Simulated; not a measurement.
# EuMnSbF (P4/nmm): the equilibrium volume, part 2 of 3

At what volume is EuMnSbF (P4/nmm) free of pressure?

DFT PBE+U (U_eff = 6 eV on Eu 4f, 3.9 eV on Mn 3d), scalar-relativistic, plane waves, PAW.

### 3 Relaxing cell and atoms (PBE+U, 6×6×2 mesh)

Input file input.yaml:

```yaml
crystal:
  lattice:
    - [4.32635546, 0.0, 0.0]
    - [0.0, 4.32635546, 0.0]
    - [0.0, 0.0, 9.46691692]
  atoms:
    - { symbol: Eu, position: [0.5, 0.0, 0.13954], spin: 7.45 }
    - { symbol: Eu, position: [0.0, 0.5, 0.86046], spin: 7.45 }
    - { symbol: Mn, position: [0.0, 0.0, 0.5], spin: 4.84 }
    - { symbol: Mn, position: [0.5, 0.5, 0.5], spin: 4.84 }
    - { symbol: Sb, position: [0.0, 0.5, 0.31903] }
    - { symbol: Sb, position: [0.5, 0.0, 0.68097] }
    - { symbol: F, position: [0.5, 0.5, 0.0] }
    - { symbol: F, position: [0.0, 0.0, 0.0] }
basis:
  ecutwfc: 420
kpoints:
  mp_grid: { grid: [6, 6, 2] }
hamiltonian:
  xc: pbe
  hubbard:
    sites:
      - { species: Eu, l: f, u_eff: 6.0 }
      - { species: Mn, l: d, u_eff: 3.9 }
scf:
  occupations: { method: gaussian, width: 0.1 }
output:
  forces: true
  stress: true
  eigenvalues: true
  populations: true
  hubbard: { sites: [{ species: Eu, l: f }] }
magnetization:
  spin_polarized: true
relax:
  adjacent_minimum: "off"
  f_tol: 0.05
  max_steps: 80
  cell: { stress_tol: 0.5 }
```

Launch:

```bash
$ dft run input.yaml --threads 8 --pin off --max-ram 14336MiB --backend cpu --events-out ev --progress --plain --runs-dir out
```

Standard output:

```text
Warning: RAYON_NUM_THREADS=8 ignored (pool sized by the plan → 8); use --threads N
Eu: projections on atomic orbitals take those of the free atom [Kr 4d10] 4f7 5s2 5p6 5d0 6s2, of charge +0.00 (hamiltonian.pseudopotentials.projection_atoms); the dataset's partial waves leave at most 1.0e-3 of an orbital's norm unspanned inside its sphere
Mn: projections on atomic orbitals take those of the free atom [Ne] 3s2 3p6 3d5 4s2, of charge +0.00 (hamiltonian.pseudopotentials.projection_atoms); the dataset's partial waves leave at most 9.0e-7 of an orbital's norm unspanned inside its sphere
Sb: projections on atomic orbitals take those of the free atom [Kr] 4d10 5s2 5p3, of charge +0.00 (hamiltonian.pseudopotentials.projection_atoms); the dataset's partial waves leave at most 3.6e-6 of an orbital's norm unspanned inside its sphere
F: projections on atomic orbitals take those of the free atom [He] 2s2 2p5, of charge +0.00 (hamiltonian.pseudopotentials.projection_atoms); the dataset's partial waves leave at most 1.6e-8 of an orbital's norm unspanned inside its sphere
Engine: dft, aarch64-unknown-linux-gnu
Pseudopotentials: kind: paw
Pseudopotential: Eu, paw, valence charge 17, recommended cutoff 420 eV (normal), Eu.paw
Pseudopotential: Mn, paw, valence charge 15, recommended cutoff 420 eV (normal), Mn.paw
Pseudopotential: Sb, paw, valence charge 15, recommended cutoff 420 eV (normal), Sb.paw
Pseudopotential: F, paw, valence charge 7, recommended cutoff 420 eV (normal), F.paw
Functional definition: PBE
  parameter kappa = 0.804
  parameter beta = 0.06672455060314922
  exchange = pbe_x(kappa = kappa, mu = beta*pi^2/3)
  correlation = pbe_c(beta = beta)
Crystal: 8 atoms, lattice volume = 177.196 Å³
Basis set: ecut = 420 eV, 3463 PW (Γ), exchange–correlation on 60×60×128 points (8 copies of the dense FFT grid, shifted against one another)
Bands: 80, of which v1, the nominal top of the filled ones, is band 54 counted from 1 (53 counted from 0)
Symmetry: 16 space group operations
Space group: P4/nmm (ITA 129), of the structure as read, at distance tolerance 5.6e-5 Å
Magnetic group: BNS 129.411 (UNI 1071), of the structure as read, at distance tolerance 5.6e-5 Å
k-points: 20 of 72
Non-local potential: Eu, projectors of the file, l = 0: 3, l = 1: 2, l = 2: 2, l = 3: 3
Non-local potential: Mn, projectors of the file, l = 0: 3, l = 1: 2, l = 2: 3, l = 3: 1
Non-local potential: Sb, projectors of the file, l = 0: 2, l = 1: 2, l = 2: 2, l = 3: 2
Non-local potential: F, projectors of the file, l = 0: 2, l = 1: 2, l = 2: 1
PAW form: soft (Blöchl's): semilocal exchange-correlation on the pseudo side does not see the compensation charge
PAW one-centre angular grid: Eu, 590 points (default); XC on 64 Gauss nodes
PAW one-centre angular grid: Mn, 590 points (default); XC on 64 Gauss nodes
PAW one-centre angular grid: Sb, 590 points (default); XC on 64 Gauss nodes
PAW one-centre angular grid: F, 110 points (default); XC on 64 Gauss nodes
Initial density: superposition of atomic densities (chi_scale 0.1, normalization cell, long waves kept whole (reshape's long-wave potential 6.94 eV rms))
Starting moments: Σ|m| = 24.58 μB on 4 of 8 sites
Initial wavefunctions: pseudopotential atomic-orbital guess
Functional: x = pbe(κ = 0.804, μ = 0.2195149727645171), c = pbe(β = 0.06672455060314922)
SCF iter   1: F=—  HF=-40239.602852 eV  |F-HF|=—  |Δ(HF+E_count)|=         —  Δρ=5.34e-1 (↑5.34e-1 ↓5.26e-1)  dr2=5.95e3  dr2_m=9.89e1  M=2.173 μB ∫|m|=2.375 μB  β_m=0.30  ethr=3.10e-3  ⟨swp⟩=17.9  Hψ=24242  notcnv=0  defer=16
preconditioner: auto → Kerker (q_TF=auto, 2.512 Å⁻¹)  [metal: Δε(μ)=0.019 eV  Ē_g=15.929 eV  σ=0.100 eV  W_gap=0.11  n_scr=54 (ndim 8)  ℏωp=23.0 eV  f_vac=0.000  D(μ)=7.68/eV (n_scr^D=56)]
spin=Collinear: Kerker preconditioning applied to the charge; magnetization (m = ρ↑ − ρ↓) channel mixes plain (no charge-response kernel on spin).
SCF iter   2: F=—  HF=-40115.895882 eV  |F-HF|=—  |Δ(HF+E_count)|=    1.24e2  Δρ=6.60e-1 (↑4.39e-1 ↓6.60e-1)  dr2=2.09e3  dr2_m=3.15e1  M=6.787 μB ∫|m|=7.683 μB  β_m=0.30  ethr=3.10e-3  ⟨swp⟩=7.9  Hψ=16363  notcnv=0  defer=389
SCF iter   3: F=—  HF=-40123.300795 eV  |F-HF|=—  |Δ(HF+E_count)|=    7.40e0  Δρ=4.42e-1 (↑4.42e-1 ↓3.67e-1)  dr2=2.33e3  dr2_m=2.50e1  M=2.391 μB ∫|m|=2.475 μB  β_m=0.30  ethr=3.10e-3  ⟨swp⟩=11.3  Hψ=15842  notcnv=0  defer=443
SCF iter   4: F=—  HF=-40019.833655 eV  |F-HF|=—  |Δ(HF+E_count)|=    1.03e2  Δρ=3.91e-1 (↑3.91e-1 ↓3.18e-1)  dr2=1.89e3  dr2_m=1.01e1  M=2.804 μB ∫|m|=2.987 μB  β_m=0.30  ethr=3.10e-3  ⟨swp⟩=11.9  Hψ=14273  notcnv=0  defer=546
SCF iter   5: F=—  HF=-39985.157195 eV  |F-HF|=—  |Δ(HF+E_count)|=    3.47e1  Δρ=5.19e-1 (↑5.16e-1 ↓5.19e-1)  dr2=2.54e3  dr2_m=1.11e1  M=1.297 μB ∫|m|=1.364 μB  β_m=0.30  ethr=3.10e-3  ⟨swp⟩=12.3  Hψ=16237  notcnv=0  defer=482
SCF iter   6: F=—  HF=-40058.177340 eV  |F-HF|=—  |Δ(HF+E_count)|=    7.30e1  Δρ=4.59e-1 (↑4.30e-1 ↓4.59e-1)  dr2=2.85e3  dr2_m=5.11e0  M=0.836 μB ∫|m|=0.840 μB  β_m=0.30  ethr=3.10e-3  ⟨swp⟩=11.9  Hψ=16255  notcnv=0  defer=498
SCF iter   7: F=—  HF=-39889.198264 eV  |F-HF|=—  |Δ(HF+E_count)|=    1.69e2  Δρ=3.64e-1 (↑3.64e-1 ↓2.48e-1)  dr2=1.34e2  dr2_m=1.34e2  M=16.203 μB ∫|m|=16.345 μB  β_m=1.00  ethr=3.10e-3  ⟨swp⟩=10.6  Hψ=13012  notcnv=0  defer=441
SCF iter   8: F=—  HF=-39882.826610 eV  |F-HF|=—  |Δ(HF+E_count)|=    6.37e0  Δρ=9.64e-2 (↑6.62e-2 ↓9.64e-2)  dr2=4.40e1  dr2_m=3.45e0  M=17.422 μB ∫|m|=17.752 μB  β_m=1.00  ethr=3.10e-3  ⟨swp⟩=9.2  Hψ=11446  notcnv=0  defer=392
SCF iter   9: F=—  HF=-39893.077821 eV  |F-HF|=—  |Δ(HF+E_count)|=    1.03e1  Δρ=9.50e-2 (↑9.50e-2 ↓8.36e-2)  dr2=2.74e1  dr2_m=1.13e1  M=22.995 μB ∫|m|=23.259 μB  β_m=1.00  ethr=3.10e-3  ⟨swp⟩=9.2  Hψ=11383  notcnv=0  defer=401
SCF iter  10: F=—  HF=-39899.415917 eV  |F-HF|=—  |Δ(HF+E_count)|=    6.34e0  Δρ=4.40e-2 (↑4.40e-2 ↓2.11e-2)  dr2=8.91e0  dr2_m=7.63e-1  M=23.188 μB ∫|m|=23.532 μB  β_m=1.00  ethr=3.10e-3  ⟨swp⟩=7.3  Hψ=7300  notcnv=0  defer=366
SCF iter  11: F=—  HF=-39911.994847 eV  |F-HF|=—  |Δ(HF+E_count)|=    1.26e1  Δρ=4.27e-2 (↑4.27e-2 ↓1.26e-2)  dr2=5.51e0  dr2_m=4.81e-1  M=23.108 μB ∫|m|=23.446 μB  β_m=0.30  ethr=3.10e-3  ⟨swp⟩=6.7  Hψ=8020  notcnv=0  defer=364
Mixer restart at iter 11: flushing history
spin-set hold released at iteration 11 (site moments contracting): the magnetisation degrees of freedom join the quasi-Newton model from the next iteration; the mixer history was flushed
SCF iter  12: F=—  HF=-39916.039589 eV  |F-HF|=—  |Δ(HF+E_count)|=    4.04e0  Δρ=2.06e-2 (↑2.06e-2 ↓1.13e-2)  dr2=2.83e0  dr2_m=1.56e-1  M=23.384 μB ∫|m|=23.682 μB  β_m=0.52  ethr=3.10e-3  ⟨swp⟩=9.3  Hψ=11351  notcnv=0  defer=426
SCF iter  13: F=—  HF=-39920.743752 eV  |F-HF|=—  |Δ(HF+E_count)|=    4.70e0  Δρ=1.17e-2 (↑1.17e-2 ↓1.01e-2)  dr2=1.43e0  dr2_m=1.38e-1  M=23.666 μB ∫|m|=23.939 μB  β_m=0.63  ethr=2.62e-3  ⟨swp⟩=9.3  Hψ=10679  notcnv=0  defer=425
SCF iter  14: F=—  HF=-39920.948234 eV  |F-HF|=—  |Δ(HF+E_count)|=   2.04e-1  Δρ=4.23e-3 (↑3.97e-3 ↓4.23e-3)  dr2=7.20e-1  dr2_m=9.42e-3  M=23.714 μB ∫|m|=23.985 μB  β_m=0.70  ethr=1.32e-3  ⟨swp⟩=7.1  Hψ=7254  notcnv=0  defer=421
SCF iter  15: F=—  HF=-39920.881064 eV  |F-HF|=—  |Δ(HF+E_count)|=   6.72e-2  Δρ=2.43e-3 (↑2.43e-3 ↓2.04e-3)  dr2=2.30e-1  dr2_m=6.69e-4  M=23.645 μB ∫|m|=23.923 μB  β_m=0.74  ethr=6.66e-4  ⟨swp⟩=5.7  Hψ=4903  notcnv=0  defer=411
SCF iter  16: F=—  HF=-39920.848634 eV  |F-HF|=—  |Δ(HF+E_count)|=   3.24e-2  Δρ=2.48e-3 (↑2.48e-3 ↓1.03e-3)  dr2=6.58e-2  dr2_m=3.08e-3  M=23.601 μB ∫|m|=23.885 μB  β_m=0.77  ethr=2.13e-4  ⟨swp⟩=4.9  Hψ=5491  notcnv=0  defer=397
SCF iter  17: F=—  HF=-39920.836096 eV  |F-HF|=—  |Δ(HF+E_count)|=   1.25e-2  Δρ=9.51e-4 (↑5.64e-4 ↓9.51e-4)  dr2=1.04e-2  dr2_m=2.73e-4  M=23.552 μB ∫|m|=23.841 μB  β_m=0.88  ethr=6.09e-5  ⟨swp⟩=5.0  Hψ=5088  notcnv=0  defer=401
SCF iter  18: F=—  HF=-39920.833862 eV  |F-HF|=—  |Δ(HF+E_count)|=   2.23e-3  Δρ=7.91e-4 (↑2.90e-4 ↓7.91e-4)  dr2=2.72e-3  dr2_m=2.90e-4  M=23.565 μB ∫|m|=23.851 μB  β_m=0.94  ethr=9.61e-6  ⟨swp⟩=2.8  Hψ=5312  notcnv=0  defer=396
SCF iter  19: F=—  HF=-39920.833786 eV  |F-HF|=—  |Δ(HF+E_count)|=   7.57e-5  Δρ=1.55e-4 (↑1.55e-4 ↓1.51e-4)  dr2=3.20e-4  dr2_m=6.62e-6  M=23.567 μB ∫|m|=23.852 μB  β_m=0.97  ethr=2.52e-6  ⟨swp⟩=2.1  Hψ=3744  notcnv=0  defer=400
SCF iter  20: F=—  HF=-39920.833774 eV  |F-HF|=—  |Δ(HF+E_count)|=   1.24e-5  Δρ=1.29e-4 (↑1.29e-4 ↓1.27e-4)  dr2=9.13e-5  dr2_m=1.75e-6  M=23.567 μB ∫|m|=23.852 μB  β_m=0.93  ethr=2.96e-7  ⟨swp⟩=2.2  Hψ=4578  notcnv=0  defer=399
SCF iter  21: F=—  HF=-39920.833777 eV  |F-HF|=—  |Δ(HF+E_count)|=   3.07e-6  Δρ=7.26e-5 (↑7.26e-5 ↓7.04e-5)  dr2=2.59e-5  dr2_m=4.32e-8  M=23.568 μB ∫|m|=23.853 μB  β_m=0.85  ethr=8.45e-8  ⟨swp⟩=2.1  Hψ=4421  notcnv=0  defer=399
SCF iter  22: F=—  HF=-39920.833774 eV  |F-HF|=—  |Δ(HF+E_count)|=   2.72e-6  Δρ=2.92e-5 (↑2.92e-5 ↓1.96e-5)  dr2=4.13e-6  dr2_m=2.06e-7  M=23.568 μB ∫|m|=23.853 μB  β_m=0.83  ethr=2.40e-8  ⟨swp⟩=2.0  Hψ=4347  notcnv=0  defer=399
SCF iter  23: F=—  HF=-39920.833774 eV  |F-HF|=—  |Δ(HF+E_count)|=   7.74e-9  Δρ=8.68e-6 (↑8.68e-6 ↓6.62e-6)  dr2=7.11e-7  dr2_m=1.10e-8  M=23.568 μB ∫|m|=23.853 μB  β_m=0.92  ethr=3.82e-9  ⟨swp⟩=2.0  Hψ=3964  notcnv=0  defer=399
iter 24 did not close the SCF: its close was put off until two iterations running show no level that it waits for move by more than its bar (scf_convergence_deferred on its scf_iter line)
SCF iter  24: F=-39920.833774 eV  HF=-39920.833774 eV  |F-HF|=4.07e-9  |Δ(HF+E_count)|=   2.20e-7  Δρ=2.97e-6 (↑2.97e-6 ↓1.74e-6)  dr2=4.28e-8  dr2_m=1.65e-9  M=23.567 μB ∫|m|=23.853 μB  β_m=0.96  ethr=9.26e-11  ⟨swp⟩=17.6  Hψ=25311  notcnv=0
iter 25 did not close the SCF: its close was put off until two iterations running show no level that it waits for move by more than its bar (scf_convergence_deferred on its scf_iter line)
SCF iter  25: F=-39920.833774 eV  HF=-39920.833774 eV  |F-HF|=5.02e-9  |Δ(HF+E_count)|=   1.12e-8  Δρ=1.44e-6 (↑1.44e-6 ↓8.16e-7)  dr2=8.79e-9  dr2_m=3.47e-10  M=23.567 μB ∫|m|=23.853 μB  β_m=0.92  ethr=3.96e-11  ⟨swp⟩=2.0  Hψ=9325  notcnv=0
SCF iter  26: F=-39920.833774 eV  HF=-39920.833774 eV  |F-HF|=2.15e-9  |Δ(HF+E_count)|=  1.09e-10  Δρ=5.59e-7 (↑5.59e-7 ↓5.23e-7)  dr2=3.07e-9  dr2_m=6.49e-11  M=23.567 μB ∫|m|=23.853 μB  ethr=8.14e-12  ⟨swp⟩=1.8  Hψ=8555  notcnv=0
SCF 1 converged in 26 iterations: F = -39920.833774 eV  dr2 = 3.07e-9
relax step   1: F+E_penalty+E_count = -39920.83377441 eV  Δ(F+E_penalty+E_count) = +0.000e0 eV  max|allowed force component| = 8.039e-1 eV/Å  Δτ_max = 0.0000 Å  P = +3.826 GPa  Ω = 177.196 Å³  (26 SCF iters, dr2 threshold 1.00e-7 eV, accepted)
[... 26 lines left out ...]
relax step   2: F+E_penalty+E_count = -39920.85159234 eV  Δ(F+E_penalty+E_count) = -1.782e-2 eV  max|allowed force component| = 3.779e-1 eV/Å  Δτ_max = 0.1125 Å  P = -2.549 GPa  Ω = 199.417 Å³  energy of the carried Pulay correction = -2.671e-2 eV  (14 SCF iters, dr2 threshold 8.00e-7 eV, accepted)
[... 19 lines left out ...]
relax step   3: F+E_penalty+E_count = -39920.98645585 eV  Δ(F+E_penalty+E_count) = -1.349e-1 eV  max|allowed force component| = 1.730e-1 eV/Å  Δτ_max = 0.1072 Å  P = -0.350 GPa  Ω = 188.232 Å³  energy of the carried Pulay correction = -1.367e-2 eV  (12 SCF iters, dr2 threshold 8.00e-7 eV, accepted)
[... 16 lines left out ...]
relax step   4: F+E_penalty+E_count = -39920.99376124 eV  Δ(F+E_penalty+E_count) = -7.305e-3 eV  max|allowed force component| = 4.575e-2 eV/Å  Δτ_max = 0.0323 Å  P = +0.160 GPa  Ω = 187.572 Å³  energy of the carried Pulay correction = -1.288e-2 eV  (10 SCF iters, dr2 threshold 8.00e-7 eV, accepted)
[... 13 lines left out ...]
relax step   5: F+E_penalty+E_count = -39921.01037233 eV  Δ(F+E_penalty+E_count) = -1.661e-2 eV  max|allowed force component| = 4.548e-2 eV/Å  Δτ_max = 0.0000 Å  P = +0.285 GPa  Ω = 187.572 Å³  stress off target by 3.37e-1 GPa  SCF on the basis re-selected at this cell (its energy is not comparable with the rows above)  (7 SCF iters)
basis re-selected at this cell: Δ(F+E_penalty+E_count) = -1.661e-2 eV, ΔP = +0.125 GPa vs the last step (what re-selecting the basis moved, of the pressure what is left beyond the Pulay correction that the steps carried, after the strain that the cell walked since its last selection, with what the two solves' SCF thresholds leave and, on support functions, any second-order correction that the steps lacked; it is no measure of the basis error at this ecutwfc). The dense FFT grid was sized anew with the basis: this SCF ran on 30×30×72 points, the steps before it on 30×30×64, so part of this shift can come from that change (see relax.cell in the input reference). This SCF's stress stands 3.37e-1 GPa from its target on what of the cell is left free (relax.cell.stress_tol is 5.00e-1 GPa) and its largest allowed force component is 4.55e-2 eV/Å (relax.f_tol is 5.00e-2 eV/Å): within both
SCF converged after 7 iterations
Magnetization: 23.8394 μB (65.9197 up, 42.0803 down)
Absolute magnetization: 24.0755 μB (∫|ρ↑−ρ↓|, with the PAW one-centre terms)
Spin contamination: 0.1217 ħ² per cell (⟨S²⟩ above its minimum at these occupations)
Per-site moments (μB) at R_I (Å): [(6.7879931969899765, 1.0582114974148513), (6.787993196989972, 1.058211497414852), (4.529284307355526, 1.1771794350158264), (4.529284307355526, 1.1771794350158264), (-0.018877815452672052, 1.177179435015827), (-0.018877815452670338, 1.1771794350158264), (-0.0035943080116833323, 1.0582114974148513), (-0.0035943080116836164, 1.0582114974148513)]
Free energy (F): -39921.010372 eV
Harris-Foulkes:  -39921.010372 eV  (|F-HF|=2.73e-9)
Internal energy: -39921.002689 eV  (E = F + TS)
E sigma→0 (E₀):  -39921.006530 eV
Entropy (-TS):   -0.007684 eV (-0.960 meV/atom)
Fermi energy:    10.427274 eV
--- Per-component energies (eV) ---
  E_band       = -1078.104458
  E_kinetic    = 2116.499319
  E_local      = -13128.330594  (includes V_loc(G=0)·N_el)
  E_nonlocal   = 2344.251010
  E_hartree    = 5465.498644
  E_xc         = -1009.694072
  E_vxc        = -1082.424129  (∫ρ·V_xc dr)
  E_hubbard    = 1.384616  (on-site DFT+U / exact-exchange correction)
  E_vhub       = -59.785499  (the Hubbard potential's part of the band-sum identity)
  E_paw        = -24952.977153  (= ΣΔE_a)
  E_vpaw       = -2199.313274  (= ΣTr[D̂ρ^β])
  E_aug_tail   = 0.004112  (compensation charges beyond the density's cutoff)
  E_ewald      = -10757.638571
  E_smearing   = -0.007684  (= −TS)
  E_closure    = -0.000000  (closes the sum)
  Σ components = -39921.010372   (vs F -39921.010372, Δ=0.00e0)
--- Forces (eV/Å), atoms counted from 1 ---
  atom   1  Eu     0.00000000     0.00000000     0.04547747
  atom   2  Eu     0.00000000     0.00000000    -0.04547747
  atom   3  Mn     0.00000000     0.00000000    -0.00000000
  atom   4  Mn     0.00000000     0.00000000     0.00000000
  atom   5  Sb     0.00000000     0.00000000    -0.03222448
  atom   6  Sb     0.00000000     0.00000000     0.03222448
  atom   7  F      0.00000000     0.00000000     0.00000000
  atom   8  F      0.00000000     0.00000000     0.00000000
  max |Σ_I F_I| component: 6.94e-18 eV/Å
--- Stress (GPa, compression-positive) ---
        0.336749       0.000000       0.000000
        0.000000       0.336749       0.000000
        0.000000       0.000000       0.180634
  P = ⅓ Tr σ = 0.2847 GPa (2.847 kbar)
--- Band table (eV; the first three rows and the last of 40) ---
  k-point 0 ↑: bands = ["-72.6941", "-72.6900", "-41.4465", "-41.4465", "-41.4186", "-41.4186", "-41.4019", "-41.3967", "-30.5311", "-30.5121", "-18.0611", "-18.0611", "-18.0611", "-18.0611", "-18.0533", "-18.0520", "-18.0472", "-18.0470", "-18.0436", "-18.0428", "-14.3740", "-14.1233", "-9.4287", "-9.4287", "-9.3923", "-9.3271", "-9.3271", "-9.2794", "0.0323", "0.7294", "3.4507", "3.5485", "3.6227", "3.7534", "3.7534", "3.8752", "3.8752", "4.0461", "4.1502", "4.4915", "4.4915", "4.5175", "4.5345", "4.5345", "4.7814", "5.0828", "6.3682", "7.9478", "7.9478", "8.0055", "8.0375", "8.0571", "8.0571", "8.0585", "8.0704", "8.0704", "8.0752", "8.0894", "8.1500", "8.1500", "8.1577", "8.6621", "8.6621", "9.3349", "10.4503", "10.4503", "11.3984", "11.6212", "11.7465", "12.7088", "13.3526", "13.7549", "13.9362", "14.0811", "14.0811", "14.3300", "14.6559", "15.0132", "15.2777", "15.2777"]
[... 3 lines left out ...]
Occupation matrices written to <dir>
--- Relaxed structure (4 steps of the walk, 4 accepted, 1 SCFs on fresh bases) ---
  F+E_penalty+E_count = -39921.01037233 eV   max|allowed force component| = 4.548e-2 eV/Å   (the final SCF, on the basis selected at the relaxed cell)
  cell:  # Å, volume = 187.5720 Å³
    - [4.424481517120678, -1.1867748939403591e-33, 0.0]
    - [-1.1867748939403591e-33, 4.424481517120678, 0.0]
    - [0.0, 0.0, 9.581714838078781]
  atoms:
    - { symbol: Eu, position: [0.5, 9.642282957947548e-35, 0.13555738226240127] }
    - { symbol: Eu, position: [-2.2879772411036053e-34, 0.5, 0.8644426177375983] }
    - { symbol: Mn, position: [2.094088233022243e-34, -1.8345551885725278e-35, 0.5] }
    - { symbol: Mn, position: [0.5, 0.5, 0.5] }
    - { symbol: Sb, position: [2.8018265853909816e-34, 0.5, 0.3118529546034153] }
    - { symbol: Sb, position: [0.5, 1.8258606142190973e-36, 0.6881470453965846] }
    - { symbol: F, position: [0.5, 0.5, -2.748608903990687e-19] }
    - { symbol: F, position: [-3.7277987540306694e-34, 3.216992510766992e-36, -2.7486089039906866e-19] }
--- Löwdin populations: 8 sites ---
  site symbol       q [e]    m [muB]
     0     Eu     16.4779     7.1068
     1     Eu     16.4779     7.1068
     2     Mn     13.9850     4.7317
     3     Mn     13.9850     4.7317
     4     Sb     15.8752     0.0290
     5     Sb     15.8752     0.0290
     6      F      7.4236    -0.0071
     7      F      7.4236    -0.0071
  spilling = 0.004415 (of n_electrons = 108.000000)
--- Occupation matrices: 2 shells (run DFT+U table (all-electron-ortho-atomic); ε = 6.44e-3) ---
  Eu0 f_4F: site group C4v (4mm)
  Eu0 f_4F up     Tr n = 6.9880  λ = 0.996 0.998 0.998 0.998 0.999 0.999 0.999  [7× z3 0.14 E(0.57)]
  Eu0 f_4F dn     Tr n = 0.0129  λ = 0.001 0.001 0.002 0.002 0.002 0.002 0.003  [7× z3 0.14 E(0.57)]
  Eu1 f_4F: site group C4v (4mm)
  Eu1 f_4F up     Tr n = 6.9880  λ = 0.996 0.998 0.998 0.998 0.999 0.999 0.999  [7× z3 0.14 E(0.57)]
  Eu1 f_4F dn     Tr n = 0.0129  λ = 0.001 0.001 0.002 0.002 0.002 0.002 0.003  [7× z3 0.14 E(0.57)]
  Tr n, λ and their labels are of the run-group-symmetrised matrices; stabiliser: 16 of 32 elements of G0×{1,Θ} (closed), max defect 2.7e-15 at τ = 1.4e-3
```

It took 59 s on 8 threads of Arm Neoverse V1, shared host; peak memory 1.4 GiB.

Step by step:

```
step  energy from step 1 (meV/atom)  largest force component (eV/Å)  pressure (GPa)  volume (Å³/atom)
   1                            0.0                           0.804            3.83            22.149
   2                           -2.2                           0.378           -2.55            24.927
   3                          -19.1                           0.173           -0.35            23.529
   4                          -20.0                           0.046            0.16            23.447
   5                          -22.1                           0.045            0.28            23.447
```

Step 1 is the start. Step 5 repeats the geometry before it on a plane-wave basis chosen anew for the final cell, which shifts the energy by -2.1 meV/atom. The run keeps the 16 symmetry operations that it found, so it can't reach a distortion that breaks them.

This gives: volume 23.447 Å³/atom, pressure 0.28 GPa, a metal on this mesh, spin moments in the atoms' spheres Eu 6.79; Mn 4.53 μB.

[end of part 2 of 3]
